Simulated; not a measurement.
# Sn: an energy map of one atom and further scans

The task, for Sn: map the energy of atom 1 (Sn) over a plane and see what random moves of the atoms cost.

Computed with an electronic-structure code (DFT PBEsol, scalar-relativistic, plane waves, PAW, unless a step's input says otherwise).

1 further run of the same task is left out (set aside as unsound or not needed).

### 1 Starting point

It takes space group Fd-3m (No. 227, cubic). The conventional cell has a = 6.542 Å, b = 6.542 Å, c = 6.542 Å, α = 90.00°, β = 90.00°, γ = 90.00°. Around Sn (site symmetry -43m) lie 4 Sn at 2.83 Å.

As a file:

```
Sn
1.0
     0.00000    3.27078    3.27078
     3.27078    0.00000    3.27078
     3.27078    3.27078    0.00000
Sn
2
Cartesian
  3.2708 3.2708 3.2708
  4.9062 4.9062 4.9062
```

It is the result of an earlier relaxation at this level (volume 34.99 Å³/atom; gap on the mesh: none (metal)).

### 2 The reference cell

The reference gives a free energy of -11899.5087 eV, pressure -0.04 GPa, largest force 0.000 eV/Å and gap on the mesh none (metal). It was computed beforehand with the settings of the runs below.

### 3 Next: an energy map of one atom

Atom 1 (Sn) is moved by p along (1.000, 0.000, 0.000) and q along (0.000, 1.000, 0.000) (Å), all else fixed; its images in the other cells move with it. Points alike by symmetry are run once.

### 4 p = -0.600, q = -0.600

Input file input.yaml:

```yaml
crystal:
  lattice:
    - [0.0, 3.2707792798, 3.2707792798]
    - [3.2707792798, 0.0, 3.2707792798]
    - [3.2707792798, 3.2707792798, 0.0]
  atoms:
    - { symbol: Sn, position: [0.5, 0.5, 0.316557478] }
    - { symbol: Sn, position: [0.75, 0.75, 0.75] }
basis:
  ecutwfc: 420
kpoints:
  mp_grid: { grid: [16, 16, 16] }
hamiltonian:
  xc: pbesol
scf:
  occupations: { method: gaussian, width: 0.15 }
output:
  forces: true
  stress: true
  eigenvalues: true
  write_density: true
  write_potential: true
  elf: true
  volumetric_format: npy
```

Command:

```console
> dft run input.yaml --threads 2 --pin off --max-ram 5120MiB --backend cpu --events-out ev --progress --plain --runs-dir out
```

The program printed (excerpt; [...] marks lines left out):

```text
Warning: RAYON_NUM_THREADS=2 ignored (pool sized by the plan → 2); use --threads N
[...]
Pseudopotentials: kind: paw
Pseudopotential: Sn, paw, valence charge 14, recommended cutoff 420 eV (normal), Sn.paw
Functional definition: PBEsol
[...]
Crystal: 2 atoms, lattice volume = 69.982 Å³
Basis set: ecut = 420 eV, 1363 PW (Γ), exchange–correlation on 64×64×64 points (8 copies of the dense FFT grid, shifted against one another)
Bands: 18, of which v1, the nominal top of the filled ones, is band 14 counted from 1 (13 counted from 0)
Symmetry: 4 space group operations
Space group: C2/m (ITA 12), of the structure as read, at distance tolerance 4.1e-5 Å
k-points: 1098 of 4096
[...]
SCF iter   1: F=—  HF=-11896.565072 eV  |F-HF|=—  |Δ(HF+E_count)|=         —  Δρ=3.45e-3  dr2=8.20e-3  ethr=1.77e-3  ⟨swp⟩=5.9  Hψ=104763  notcnv=0
[...]
SCF iter   7: F=-11896.562762 eV  HF=-11896.562762 eV  |F-HF|=5.83e-9  |Δ(HF+E_count)|=   1.22e-7  Δρ=5.41e-6  dr2=3.30e-8  ethr=3.57e-10  ⟨swp⟩=11.3  Hψ=161317  notcnv=0
[...]
SCF converged after 7 iterations
Free energy (F): -11896.562762 eV
[...]
E sigma→0 (E₀):  -11896.557073 eV
Entropy (-TS):   -0.011377 eV (-5.689 meV/atom)
Fermi energy:    7.297174 eV
[...]
--- Forces (eV/Å), atoms counted from 1 ---
  atom   1  Sn     5.44493130     5.44493130    -7.78230904
  atom   2  Sn    -5.44493130    -5.44493130     7.78230904
[...]
--- Stress (GPa, compression-positive) ---
        7.355744      10.983272     -17.943313
       10.983272       7.355744     -17.943313
      -17.943317     -17.943317      25.008686
  P = ⅓ Tr σ = 13.2401 GPa (132.401 kbar)
--- Band table (eV; the first three rows and the last of 1098) ---
  k-point 0: bands = ["-15.8368", "-15.0717", "-14.9659", "-14.5446", "-14.4640", "-14.3836", "-14.3102", "-14.3072", "-14.1181", "-13.8873", "-3.5061", "5.5384", "6.4427", "7.5833", "7.9709", "8.6666", "10.2081", "11.7334"]
[...]
```

It took 24 s on 2 threads of Intel Xeon 6975P-C (Granite Rapids), shared host; peak memory 1.2 GiB.

The maps below are laid out on this run's own conventional cell (a, b, c = 8.012, 4.626, 4.626 Å).

Density in a lattice plane of the grid's cell (edges 8.01 and 4.63 Å, at 0.000 of the third edge), which holds Sn.

Ten even steps from ' ' (0.01 e/Å³) to '@' (16.09 e/Å³):
```
                                                
                        ..::..                  
                      ::****::                  
                    ..**@@++..                  
                    ::==--..                    
                    ....                        
                                      ....      
                                  ..==++::      
                                ..**@@**..      
                                ::++++..        
                                ....            
                                                
```
Columns run along the first of these edges and rows up along the second, over one cell in 24 and 12 even steps from the bottom left corner. Atoms in the plane (fractional): Sn at (0.50, 0.68), Sn at (0.75, 0.25).

ELF in the same plane.

Values, 6 rows by 12 columns:
```
0.06 0.04 0.03 0.03 0.25 0.37 0.22 0.16 0.40 0.47 0.09 0.05
0.23 0.08 0.02 0.15 0.39 0.17 0.00 0.23 0.46 0.26 0.30 0.34
0.36 0.06 0.04 0.34 0.35 0.23 0.32 0.43 0.43 0.36 0.33 0.37
0.24 0.03 0.08 0.30 0.42 0.40 0.36 0.44 0.33 0.02 0.09 0.36
0.04 0.03 0.05 0.10 0.12 0.10 0.35 0.39 0.09 0.02 0.35 0.38
0.02 0.03 0.03 0.03 0.03 0.27 0.56 0.46 0.37 0.41 0.42 0.07
```
Columns run along the first of these edges and rows up along the second, over one cell in 12 and 6 even steps from the bottom left corner. Atoms in the plane (fractional): Sn at (0.50, 0.68), Sn at (0.75, 0.25).

Both are smooth fields of the valence electrons: close to the nuclei they are not physical.

The highest ELF values outside the cores: 0.62 on the Sn–Sn line, 1.5 Å from Sn; 0.58 between the atoms, 1.5 Å from Sn; 0.46 beside Sn, off the lines to its neighbours, 1.5 Å from Sn.

### 5 p = -0.600, q = 0.000

input.yaml, as its differences from that of step 4:

```diff
@@ -6,3 +6,3 @@
   atoms:
-    - { symbol: Sn, position: [0.5, 0.5, 0.316557478] }
+    - { symbol: Sn, position: [0.591721261, 0.408278739, 0.408278739] }
     - { symbol: Sn, position: [0.75, 0.75, 0.75] }
@@ -20,5 +20 @@
   eigenvalues: true
-  write_density: true
-  write_potential: true
-  elf: true
-  volumetric_format: npy
```

Command:

```console
> dft run input.yaml --threads 2 --pin off --max-ram 5120MiB --backend cpu --events-out ev --progress --plain --runs-dir out
```

The program printed (excerpt; [...] marks lines left out):

```text
[...]
SCF converged after 7 iterations
Free energy (F): -11898.335157 eV
[...]
E sigma→0 (E₀):  -11898.332520 eV
Entropy (-TS):   -0.005274 eV (-2.637 meV/atom)
Fermi energy:    7.488449 eV
[...]
--- Forces (eV/Å), atoms counted from 1 ---
  atom   1  Sn     3.38226371    -0.00000000     0.00000000
  atom   2  Sn    -3.38226371     0.00000000     0.00000000
[...]
--- Stress (GPa, compression-positive) ---
       -0.747626       0.000000      -0.000000
        0.000000       8.121570     -12.792341
       -0.000000     -12.792341       8.121570
  P = ⅓ Tr σ = 5.1652 GPa (51.652 kbar)
--- Band table (eV; the first three rows and the last of 621) ---
  k-point 0: bands = ["-14.7613", "-14.5178", "-14.5176", "-14.3316", "-14.2765", "-14.1679", "-14.1539", "-14.1323", "-13.9899", "-13.9479", "-3.3102", "5.6121", "6.5389", "8.0538", "8.0572", "8.9833", "9.3142", "11.1275"]
[...]
```

Run time: 9.9 s. Hardware: 2 threads of Intel Xeon 6975P-C (Granite Rapids), shared host; peak memory 0.86 GiB.

### 6 Point p = -0.600, q = -0.300

input.yaml, as its differences from that of step 5:

```diff
@@ -6,3 +6,3 @@
   atoms:
-    - { symbol: Sn, position: [0.591721261, 0.408278739, 0.408278739] }
+    - { symbol: Sn, position: [0.5458606305, 0.4541393695, 0.3624181085] }
     - { symbol: Sn, position: [0.75, 0.75, 0.75] }
```

Command:

```console
> dft run input.yaml --threads 2 --pin off --max-ram 5120MiB --backend cpu --events-out ev --progress --plain --runs-dir out
```

The program printed (excerpt; [...] marks lines left out):

```text
[...]
SCF converged after 7 iterations
Free energy (F): -11897.864692 eV
[...]
E sigma→0 (E₀):  -11897.860907 eV
Entropy (-TS):   -0.007571 eV (-3.785 meV/atom)
Fermi energy:    7.444621 eV
[...]
--- Forces (eV/Å), atoms counted from 1 ---
  atom   1  Sn     3.89733394     3.07025866    -3.53446829
  atom   2  Sn    -3.89733394    -3.07025866     3.53446829
[...]
--- Stress (GPa, compression-positive) ---
        1.335193       5.793245      -7.878771
        5.793244       8.078567     -14.447385
       -7.878772     -14.447386      12.374776
  P = ⅓ Tr σ = 7.2628 GPa (72.628 kbar)
--- Band table (eV; the first three rows and the last of 2052) ---
  k-point 0: bands = ["-15.1313", "-14.6664", "-14.5340", "-14.4291", "-14.3449", "-14.2356", "-14.1889", "-14.1812", "-14.0361", "-13.9108", "-3.3716", "5.6245", "6.5117", "7.9011", "7.9351", "8.9097", "9.6171", "11.3035"]
[...]
```

Run time: 34 s. Hardware: 2 threads of Intel Xeon 6975P-C (Granite Rapids), shared host; peak memory 2 GiB.

### 7 p = -0.300, q = 0.000

input.yaml, as its differences from that of step 6:

```diff
@@ -6,3 +6,3 @@
   atoms:
-    - { symbol: Sn, position: [0.5458606305, 0.4541393695, 0.3624181085] }
+    - { symbol: Sn, position: [0.5458606305, 0.4541393695, 0.4541393695] }
     - { symbol: Sn, position: [0.75, 0.75, 0.75] }
```

Command:

```console
> dft run input.yaml --threads 2 --pin off --max-ram 5120MiB --backend cpu --events-out ev --progress --plain --runs-dir out
```

The program printed (excerpt; [...] marks lines left out):

```text
Warning: RAYON_NUM_THREADS=2 ignored (pool sized by the plan → 2); use --threads N
[...]
[... 3 set-up lines as earlier in the session ...]
[...]
Crystal: 2 atoms, lattice volume = 69.982 Å³
Basis set: ecut = 420 eV, 1363 PW (Γ), exchange–correlation on 64×64×64 points (8 copies of the dense FFT grid, shifted against one another)
Bands: 18, of which v1, the nominal top of the filled ones, is band 14 counted from 1 (13 counted from 0)
Symmetry: 8 space group operations
Space group: Imma (ITA 74), of the structure as read, at distance tolerance 4.1e-5 Å
k-points: 621 of 4096
[...]
SCF iter   1: F=—  HF=-11899.186833 eV  |F-HF|=—  |Δ(HF+E_count)|=         —  Δρ=2.54e-3  dr2=4.27e-3  ethr=1.77e-3  ⟨swp⟩=5.5  Hψ=57543  notcnv=0
[...]
SCF iter   7: F=-11899.184403 eV  HF=-11899.184403 eV  |F-HF|=1.05e-8  |Δ(HF+E_count)|=   2.78e-7  Δρ=5.41e-6  dr2=1.77e-8  ethr=3.57e-10  ⟨swp⟩=6.8  Hψ=50108  notcnv=0
[...]
SCF converged after 7 iterations
Free energy (F): -11899.184403 eV
[...]
E sigma→0 (E₀):  -11899.182809 eV
Entropy (-TS):   -0.003187 eV (-1.594 meV/atom)
Fermi energy:    7.528832 eV
[...]
--- Forces (eV/Å), atoms counted from 1 ---
  atom   1  Sn     2.09875640    -0.00000000     0.00000000
  atom   2  Sn    -2.09875640     0.00000000     0.00000000
[...]
--- Stress (GPa, compression-positive) ---
       -0.001623       0.000000      -0.000000
        0.000000       2.101729      -5.866275
       -0.000000      -5.866275       2.101729
  P = ⅓ Tr σ = 1.4006 GPa (14.006 kbar)
--- Band table (eV; the first three rows and the last of 621) ---
  k-point 0: bands = ["-14.3515", "-14.3433", "-14.2451", "-14.2050", "-14.1738", "-13.9627", "-13.9254", "-13.9057", "-13.8873", "-13.8822", "-3.1607", "6.5086", "6.5237", "7.6218", "8.4137", "8.7473", "9.3745", "10.3335"]
[...]
```

Run time: 10 s. Hardware: 2 threads of Intel Xeon 6975P-C (Granite Rapids), shared host; peak memory 0.87 GiB.

### 8 At p = -0.300, q = -0.300

input.yaml, as its differences from that of step 7:

```diff
@@ -6,3 +6,3 @@
   atoms:
-    - { symbol: Sn, position: [0.5458606305, 0.4541393695, 0.4541393695] }
+    - { symbol: Sn, position: [0.5, 0.5, 0.408278739] }
     - { symbol: Sn, position: [0.75, 0.75, 0.75] }
```

Command:

```console
> dft run input.yaml --threads 2 --pin off --max-ram 5120MiB --backend cpu --events-out ev --progress --plain --runs-dir out
```

The program printed (excerpt; [...] marks lines left out):

```text
Warning: RAYON_NUM_THREADS=2 ignored (pool sized by the plan → 2); use --threads N
[...]
[... 3 set-up lines as earlier in the session ...]
[...]
Crystal: 2 atoms, lattice volume = 69.982 Å³
Basis set: ecut = 420 eV, 1363 PW (Γ), exchange–correlation on 64×64×64 points (8 copies of the dense FFT grid, shifted against one another)
Bands: 18, of which v1, the nominal top of the filled ones, is band 14 counted from 1 (13 counted from 0)
[... 2 set-up lines as earlier in the session ...]
k-points: 1098 of 4096
[...]
SCF iter   1: F=—  HF=-11898.826716 eV  |F-HF|=—  |Δ(HF+E_count)|=         —  Δρ=2.76e-3  dr2=4.89e-3  ethr=1.77e-3  ⟨swp⟩=5.6  Hψ=100467  notcnv=0
[...]
SCF iter   7: F=-11898.824977 eV  HF=-11898.824977 eV  |F-HF|=2.62e-8  |Δ(HF+E_count)|=   1.33e-7  Δρ=4.67e-6  dr2=1.77e-8  ethr=3.57e-10  ⟨swp⟩=6.8  Hψ=94514  notcnv=0
[...]
SCF converged after 7 iterations
Free energy (F): -11898.824977 eV
[...]
E sigma→0 (E₀):  -11898.822799 eV
Entropy (-TS):   -0.004356 eV (-2.178 meV/atom)
Fermi energy:    7.545051 eV
[...]
--- Forces (eV/Å), atoms counted from 1 ---
  atom   1  Sn     2.33481354     2.33481354    -1.67724745
  atom   2  Sn    -2.33481354    -2.33481354     1.67724745
[...]
--- Stress (GPa, compression-positive) ---
        2.073235       3.080866      -6.502231
        3.080866       2.073235      -6.502231
       -6.502232      -6.502232       4.735662
  P = ⅓ Tr σ = 2.9607 GPa (29.607 kbar)
--- Band table (eV; the first three rows and the last of 1098) ---
  k-point 0: bands = ["-14.6391", "-14.3508", "-14.3047", "-14.2702", "-14.2442", "-14.0343", "-14.0181", "-13.9849", "-13.9406", "-13.8613", "-3.2246", "6.2511", "6.5198", "7.5968", "8.4378", "8.8644", "9.2593", "10.6633"]
[...]
```

Wall time 18 s (2 threads of Intel Xeon 6975P-C (Granite Rapids), shared host); peak memory 1.2 GiB.

### 9 The scan collected

Energy above the undisturbed cell in eV/cell; points alike by symmetry are filled in, and a dash was not computed:

| p \ q | -0.600 | -0.300 | 0.000 | 0.300 | 0.600 |
| --- | --- | --- | --- | --- | --- |
| -0.600 | 2.946 | 1.644 | 1.174 | 1.644 | 2.946 |
| -0.300 | 1.644 | 0.684 | 0.324 | 0.684 | 1.644 |
| 0.000 | 1.174 | 0.324 | 0.000 | 0.324 | 1.174 |
| 0.300 | 1.644 | 0.684 | 0.324 | 0.684 | 1.644 |
| 0.600 | 2.946 | 1.644 | 1.174 | 1.644 | 2.946 |

Pressure in GPa:

```csv
p \ q,-0.600,-0.300,0.000,0.300,0.600
-0.600,13.2,7.3,5.2,7.3,13.2
-0.300,7.3,3.0,1.4,3.0,7.3
0.000,5.2,1.4,0.0,1.4,5.2
0.300,7.3,3.0,1.4,3.0,7.3
0.600,13.2,7.3,5.2,7.3,13.2
```

### 10 The undisturbed cell

Input file input.yaml:

```yaml
crystal:
  lattice:
    - [6.5415585596, 0.0, 0.0]
    - [0.0, -6.5415585596, 0.0]
    - [0.0, 0.0, -6.5415585596]
  atoms:
    - { symbol: Sn, position: [0.5, 0.0, 0.0] }
    - { symbol: Sn, position: [0.0, 0.5, 0.0] }
    - { symbol: Sn, position: [0.0, 0.0, 0.5] }
    - { symbol: Sn, position: [0.5, 0.5, 0.5] }
    - { symbol: Sn, position: [0.75, 0.75, 0.75] }
    - { symbol: Sn, position: [0.25, 0.25, 0.75] }
    - { symbol: Sn, position: [0.25, 0.75, 0.25] }
    - { symbol: Sn, position: [0.75, 0.25, 0.25] }
basis:
  ecutwfc: 420
kpoints:
  mp_grid: { grid: [10, 10, 10] }
hamiltonian:
  xc: pbesol
scf:
  occupations: { method: gaussian, width: 0.15 }
output:
  forces: true
  stress: true
  eigenvalues: true
```

Command:

```console
> dft run input.yaml --threads 2 --pin off --max-ram 5120MiB --backend cpu --events-out ev --progress --plain --runs-dir out
```

The program printed (excerpt; [...] marks lines left out):

```text
Warning: RAYON_NUM_THREADS=2 ignored (pool sized by the plan → 2); use --threads N
[...]
[... 3 set-up lines as earlier in the session ...]
[...]
Crystal: 8 atoms, lattice volume = 279.926 Å³
Basis set: ecut = 420 eV, 5449 PW (Γ), exchange–correlation on 90×90×90 points (8 copies of the dense FFT grid, shifted against one another)
Bands: 68, of which v1, the nominal top of the filled ones, is band 56 counted from 1 (55 counted from 0)
Symmetry: 192 space group operations
Space group: Fd-3m (ITA 227), of the structure as read, at distance tolerance 6.5e-5 Å
k-points: 56 of 1000
[...]
SCF iter   1: F=—  HF=-47598.039855 eV  |F-HF|=—  |Δ(HF+E_count)|=         —  Δρ=2.74e-3  dr2=2.15e-2  ethr=1.77e-3  ⟨swp⟩=6.5  Hψ=15888  notcnv=0
[...]
SCF iter   7: F=-47598.034045 eV  HF=-47598.034045 eV  |F-HF|=5.91e-9  |Δ(HF+E_count)|=   6.53e-7  Δρ=1.54e-6  dr2=6.28e-9  ethr=8.93e-11  ⟨swp⟩=14.2  Hψ=16750  notcnv=0
[...]
SCF converged after 7 iterations
Free energy (F): -47598.034045 eV
[...]
E sigma→0 (E₀):  -47598.031463 eV
Entropy (-TS):   -0.005164 eV (-0.646 meV/atom)
Fermi energy:    7.404249 eV
[...]
--- Forces (eV/Å), atoms counted from 1 ---
  atom   1  Sn    -0.00000000    -0.00000000     0.00000000
  atom   2  Sn     0.00000000     0.00000000     0.00000000
  atom   3  Sn    -0.00000000     0.00000000    -0.00000000
  atom   4  Sn    -0.00000000    -0.00000000    -0.00000000
  atom   5  Sn    -0.00000000     0.00000000    -0.00000000
  atom   6  Sn    -0.00000000    -0.00000000     0.00000000
  atom   7  Sn    -0.00000000     0.00000000    -0.00000000
  atom   8  Sn     0.00000000     0.00000000    -0.00000000
[...]
--- Stress (GPa, compression-positive) ---
       -0.042042      -0.000000      -0.000000
       -0.000000      -0.042042      -0.000000
       -0.000000       0.000000      -0.042042
  P = ⅓ Tr σ = -0.0420 GPa (-0.420 kbar)
--- Band table (eV; the first three rows and the last of 56) ---
[...]
```

Wall time 16 s (2 threads of Intel Xeon 6975P-C (Granite Rapids), shared host); peak memory 1 GiB.

The cell is repeated 4 times, 8 atoms in all. The reference gives a free energy of -47598.0340 eV, pressure -0.04 GPa, largest force 0.000 eV/Å and gap on the mesh none (metal).

### 11 Setting up rattled cells

All atoms are moved at random with no net shift, in some cells together with a random strain.

(Part 1 of 2 ends here.)
